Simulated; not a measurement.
# Zr: guest atoms put in, part 2 of 3

Aim: for Zr, relax the crystal and test it as a host for H.

DFT PBE, scalar-relativistic, plane waves, PAW. The steps go on from the part before.

## 7. Quick check of gap, pressure and forces

input.yaml

```yaml
crystal:
  lattice:
    - [-2.7188629099, 4.1614719711, 3.105251692]
    - [2.7188629099, -4.1614719711, 3.105251692]
    - [2.7188629099, 4.1614719711, -3.105251692]
  atoms:
    - { symbol: Zr, position: [0.25, 0.25, 0.0] }
    - { symbol: Zr, position: [0.75, 0.75, 0.0] }
    - { symbol: Zr, position: [0.3230926161, 0.0772598066, 0.4003524227] }
    - { symbol: Zr, position: [0.8230926161, 0.4227401934, 0.2458328095] }
    - { symbol: Zr, position: [0.6769073839, 0.9227401934, 0.5996475773] }
    - { symbol: Zr, position: [0.1769073839, 0.5772598066, 0.7541671905] }
    - { symbol: H, position: [0.25, 0.75, 0.5] }
    - { symbol: H, position: [0.75, 0.25, 0.5] }
basis:
  ecutwfc: 420
kpoints:
  mp_grid: { grid: [4, 4, 4] }
hamiltonian:
  xc: pbe
scf:
  occupations: { method: gaussian, width: 0.1 }
output:
  forces: true
  stress: true
  eigenvalues: true
```

Command:

```
$ dft run input.yaml --threads 2 --pin off --max-ram 5120MiB --backend cpu --events-out ev --progress --plain --runs-dir out
```

The log of the run, shortened:

```text
[...]
SCF converged after 7 iterations
Free energy (F): -25135.602097 eV
[...]
E sigma→0 (E₀):  -25135.580350 eV
Entropy (-TS):   -0.043493 eV (-5.437 meV/atom)
Fermi energy:    14.067521 eV
[...]
--- Forces (eV/Å), atoms counted from 1 ---
  atom   1  Zr    -0.00000000     0.00000000     0.00000000
  atom   2  Zr     0.00000000    -0.00000000    -0.00000000
  atom   3  Zr    -0.11605895    -0.01760865    -0.00000000
[...]
  atom   5  Zr     0.11605895     0.01760865     0.00000000
  atom   6  Zr    -0.11605895     0.01760865     0.00000000
  atom   7  H      0.00000000    -0.00000000    -0.00000000
  atom   8  H      0.00000000     0.00000000     0.00000000
[...]
--- Stress (GPa, compression-positive) ---
        2.740206      -0.000000      -0.000000
       -0.000000       2.848089       0.000000
       -0.000000       0.000000       1.209786
  P = ⅓ Tr σ = 2.2660 GPa (22.660 kbar)
--- Band table (eV; the first three rows and the last of 18) ---
[...]
```

It took 2.5 s on 2 threads of Intel Xeon Platinum 8375C at 2.90GHz (Ice Lake), shared host; peak memory 0.52 GiB.

From the probe: pressure 2.3 GPa, largest force 0.12 eV/Å, gap on this mesh none (metal). With stress or forces this large, a rough relaxation on a coarse mesh goes ahead of the careful one.

## 8. Rough relaxation on the coarse mesh

input.yaml, as its differences from that of step 7:

```diff
@@ -17,3 +17,3 @@
 kpoints:
-  mp_grid: { grid: [4, 4, 4] }
+  mp_grid: { grid: [6, 6, 6] }
 hamiltonian:
@@ -26 +26,6 @@
   eigenvalues: true
+relax:
+  adjacent_minimum: "off"
+  f_tol: 0.0325
+  max_steps: 70
+  cell: { stress_tol: 0.24 }
```

Command:

```
$ dft run input.yaml --threads 2 --pin off --max-ram 5120MiB --backend cpu --events-out ev --progress --plain --runs-dir out
```

The log of the run, shortened:

```text
Warning: RAYON_NUM_THREADS=2 ignored (pool sized by the plan → 2); use --threads N
[...]
[... 2 set-up lines as earlier in the session ...]
Pseudopotential: H, paw, valence charge 1, recommended cutoff 420 eV (normal), H.paw
[... 1 set-up line as earlier in the session ...]
[...]
Crystal: 8 atoms, lattice volume = 140.537 Å³
[...]
relax step   3: F+E_penalty+E_count = -25135.63300098 eV  Δ(F+E_penalty+E_count) = -2.834e-2 eV  max|allowed force component| = 1.734e-2 eV/Å  Δτ_max = 0.0150 Å  P = -0.164 GPa  Ω = 144.121 Å³  energy of the carried Pulay correction = -9.221e-4 eV  (7 SCF iters, accepted)
[...]
relax step   4: F+E_penalty+E_count = -25135.63329868 eV  Δ(F+E_penalty+E_count) = -2.977e-4 eV  max|allowed force component| = 1.550e-3 eV/Å  Δτ_max = 0.0017 Å  P = -0.033 GPa  Ω = 143.946 Å³  energy of the carried Pulay correction = -8.777e-4 eV  (5 SCF iters, dr2 threshold 1.56e-7 eV, accepted)
[...]
```

## 9. The log goes on: 2 H put on empty site 1 of 1 host cells, relaxed

The log, continued:

```text
iter 1 solved again at ethr=4.64e-7 eV; its pass at ethr=3.10e-3 eV (dr2=3.43e-4 eV) is discarded
SCF iter   1: F=—  HF=-25135.634250 eV  |F-HF|=—  |Δ(HF+E_count)|=         —  Δρ=7.54e-5  dr2=4.06e-7  ethr=4.64e-7  ⟨swp⟩=2.8  Hψ=12697  notcnv=0
eigensolver tolerance schedule: the retry pair's looser diagonalisation over-reported the residual by 844.46 of it (diagonalisation noise at 0.14 of the residual, at the tolerance the schedule requests for it); recorded, not acted on — ethr = c·dr2/N_el stays at c = 1.0e-1
SCF iter   2: F=—  HF=-25135.634243 eV  |F-HF|=—  |Δ(HF+E_count)|=   7.91e-6  Δρ=3.85e-5  dr2=1.06e-7  ethr=5.48e-10  ⟨swp⟩=2.1  Hψ=3589  notcnv=0
SCF iter   3: F=-25135.634248 eV  HF=-25135.634248 eV  |F-HF|=5.17e-10  |Δ(HF+E_count)|=   4.97e-6  Δρ=1.32e-6  dr2=7.87e-10  ethr=2.49e-12  ⟨swp⟩=3.7  Hψ=9097  notcnv=0
SCF 5 converged in 3 iterations: F = -25135.634248 eV  dr2 = 7.87e-10
relax step   5: F+E_penalty+E_count = -25135.63424752 eV  Δ(F+E_penalty+E_count) = -9.488e-4 eV  max|allowed force component| = 1.554e-3 eV/Å  Δτ_max = 0.0000 Å  P = -0.029 GPa  Ω = 143.946 Å³  stress off target by 7.63e-2 GPa  SCF on the basis re-selected at this cell (its energy is not comparable with the rows above)  (3 SCF iters)
basis re-selected at this cell: Δ(F+E_penalty+E_count) = -9.488e-4 eV, ΔP = +0.004 GPa vs the last step (what re-selecting the basis moved, of the pressure what is left beyond the Pulay correction that the steps carried, after the strain that the cell walked since its last selection, with what the two solves' SCF thresholds leave and, on support functions, any second-order correction that the steps lacked; it is no measure of the basis error at this ecutwfc). This SCF's stress stands 7.63e-2 GPa from its target on what of the cell is left free (relax.cell.stress_tol is 2.40e-1 GPa) and its largest allowed force component is 1.55e-3 eV/Å (relax.f_tol is 3.25e-2 eV/Å): within both
SCF converged after 3 iterations
Free energy (F): -25135.634248 eV
Harris-Foulkes:  -25135.634248 eV  (|F-HF|=5.17e-10)
Internal energy: -25135.596082 eV  (E = F + TS)
E sigma→0 (E₀):  -25135.615165 eV
Entropy (-TS):   -0.038165 eV (-4.771 meV/atom)
Fermi energy:    13.669020 eV
--- Per-component energies (eV) ---
  E_band       = -590.369897
  E_kinetic    = 2025.480129
  E_local      = -3814.934256  (includes V_loc(G=0)·N_el)
  E_nonlocal   = 485.343935
  E_hartree    = 1183.789595
  E_xc         = -988.234186
  E_vxc        = -1169.337071  (∫ρ·V_xc dr)
  E_paw        = -17725.769359  (= ΣΔE_a)
  E_vpaw       = -484.498486  (= ΣTr[D̂ρ^β])
  E_aug_tail   = -0.002133  (compensation charges beyond the density's cutoff)
  E_ewald      = -6301.269808
  E_smearing   = -0.038165  (= −TS)
  E_closure    = 0.000000  (closes the sum)
  Σ components = -25135.634248   (vs F -25135.634248, Δ=0.00e0)
--- Forces (eV/Å), atoms counted from 1 ---
  atom   1  Zr     0.00000000     0.00000000     0.00000000
  atom   2  Zr     0.00000000     0.00000000     0.00000000
  atom   3  Zr    -0.00027529     0.00155363    -0.00000000
  atom   4  Zr     0.00027529     0.00155363     0.00000000
  atom   5  Zr     0.00027529    -0.00155363     0.00000000
  atom   6  Zr    -0.00027529    -0.00155363     0.00000000
  atom   7  H      0.00000000     0.00000000     0.00000000
  atom   8  H      0.00000000     0.00000000     0.00000000
  max |Σ_I F_I| component: 1.73e-18 eV/Å
--- Stress (GPa, compression-positive) ---
        0.064210       0.000000       0.000000
        0.000000      -0.076323       0.000000
        0.000000       0.000000      -0.073826
  P = ⅓ Tr σ = -0.0286 GPa (-0.286 kbar)
--- Band table (eV; the first three rows and the last of 46) ---
  k-point 0: bands = ["-35.1087", "-34.9758", "-34.9496", "-34.9268", "-34.8804", "-34.8755", "-13.5828", "-13.4674", "-13.4606", "-13.3416", "-13.3388", "-13.3092", "-13.2244", "-13.1968", "-13.1475", "-12.8955", "-12.8775", "-12.8216", "-12.7940", "-12.6836", "-12.5989", "-12.5919", "-12.5874", "-12.5576", "6.4967", "7.6559", "10.5429", "11.3631", "11.8697", "12.0361", "12.1144", "12.5102", "12.6126", "12.9223", "13.3832", "13.5042", "13.6163", "14.1117", "14.2236", "14.3830", "14.7295", "14.9594", "15.3033", "15.4981", "15.5287"]
  k-point 1: bands = ["-35.0989", "-34.9758", "-34.9552", "-34.9224", "-34.8883", "-34.8767", "-13.5884", "-13.4887", "-13.4532", "-13.4137", "-13.2887", "-13.2561", "-13.1994", "-13.1190", "-13.0931", "-12.9474", "-12.8928", "-12.8145", "-12.8015", "-12.7005", "-12.6387", "-12.6086", "-12.6063", "-12.5734", "6.6822", "7.7403", "10.5362", "11.3653", "11.6697", "11.7984", "12.0385", "12.3761", "12.4624", "12.9127", "13.2065", "13.6081", "13.6513", "14.1403", "14.1990", "14.3310", "14.4320", "14.9117", "15.1635", "15.3229", "15.5431"]
  k-point 2: bands = ["-35.0757", "-34.9758", "-34.9632", "-34.9204", "-34.9059", "-34.8771", "-13.5697", "-13.5471", "-13.4563", "-13.3644", "-13.2766", "-13.1946", "-13.1312", "-13.0728", "-13.0284", "-12.9355", "-12.8974", "-12.8050", "-12.8026", "-12.7815", "-12.7324", "-12.6675", "-12.6244", "-12.6103", "7.1143", "7.9331", "10.3590", "11.0576", "11.2918", "11.4559", "11.9396", "12.3158", "12.6692", "12.8395", "13.0481", "13.2486", "13.5905", "13.8715", "14.1367", "14.2742", "14.6367", "14.8842", "14.9914", "15.2813", "15.4731"]
  k-point 45: bands = ["-35.0436", "-34.9769", "-34.9760", "-34.9633", "-34.9195", "-34.8391", "-13.5408", "-13.4015", "-13.3747", "-13.3299", "-13.2413", "-13.1896", "-13.1791", "-13.1681", "-13.1676", "-13.0095", "-12.9386", "-12.8150", "-12.7740", "-12.7728", "-12.7606", "-12.6760", "-12.5873", "-12.5837", "7.3700", "7.8426", "10.5402", "10.8037", "11.3832", "11.5257", "11.7225", "11.7346", "12.1098", "12.8351", "13.3846", "13.6593", "13.6921", "13.7813", "13.8118", "14.2455", "14.6709", "14.6852", "14.9228", "15.2350", "15.7395"]
--- Relaxed structure (4 steps of the walk, 3 accepted, 1 SCFs on fresh bases) ---
  F+E_penalty+E_count = -25135.63424752 eV   max|allowed force component| = 1.554e-3 eV/Å   (the final SCF, on the basis selected at the relaxed cell)
  cell:  # Å, volume = 143.9458 Å³
    - [-2.7572315319550422, 4.205882709112279, 3.1031927076849635]
    - [2.7572315319550422, -4.205882709112279, 3.1031927076849635]
    - [2.7572315319550422, 4.205882709112279, -3.1031927076849635]
  atoms:
    - { symbol: Zr, position: [0.25, 0.25, 3.180320557821522e-20] }
    - { symbol: Zr, position: [0.7500000000000001, 0.7500000000000001, 2.3690649740749787e-19] }
    - { symbol: Zr, position: [0.32290002460153333, 0.07440267699013355, 0.39730270159166686] }
    - { symbol: Zr, position: [0.8229000246015332, 0.42559732300986647, 0.24849734761139985] }
    - { symbol: Zr, position: [0.6770999753984669, 0.9255973230098666, 0.6026972984083331] }
    - { symbol: Zr, position: [0.17709997539846667, 0.5744026769901334, 0.7515026523886003] }
    - { symbol: H, position: [0.24999999999999994, 0.75, 0.4999999999999999] }
    - { symbol: H, position: [0.7500000000000001, 0.25000000000000006, 0.5000000000000001] }
```

Wall time 31 s (2 threads of Intel Xeon Platinum 8375C at 2.90GHz (Ice Lake), shared host); peak memory 0.63 GiB.

The steps of the relaxation:

```
step  energy from step 1 (eV/cell)  largest force component (eV/Å)  pressure (GPa)  volume (Å³)
   1                        0.0000                          0.0514            2.27       140.54
  2x                        0.0676                          0.0395           -4.24       150.86
   3                       -0.0283                          0.0173           -0.16       144.12
   4                       -0.0286                          0.0015           -0.03       143.95
   5                       -0.0296                          0.0016           -0.03       143.95
```

Step 1 is the start. Step 5 repeats the geometry before on a plane-wave basis chosen anew for that cell, so the energy can jump there without any move; the table keeps such jumps. 1 step was tried and not accepted (marked x).

| input's cell | before | after | change |
| --- | --- | --- | --- |
| a (Å) | 5.861 | 5.909 | +0.8 % |
| b (Å) | 5.861 | 5.909 | +0.8 % |
| c (Å) | 5.861 | 5.909 | +0.8 % |
| α (°) | 124.72 | 124.37 | -0.35° |
| β (°) | 89.53 | 89.25 | -0.28° |
| γ (°) | 116.02 | 116.65 | +0.63° |
| volume (Å³/atom) | 17.57 | 17.99 | +2.4 % |

The largest move, 0.02 Å, apart from the change of the cell, is shared by several atoms, Zr4 among them.

(Part 2 of 3 ends here.)
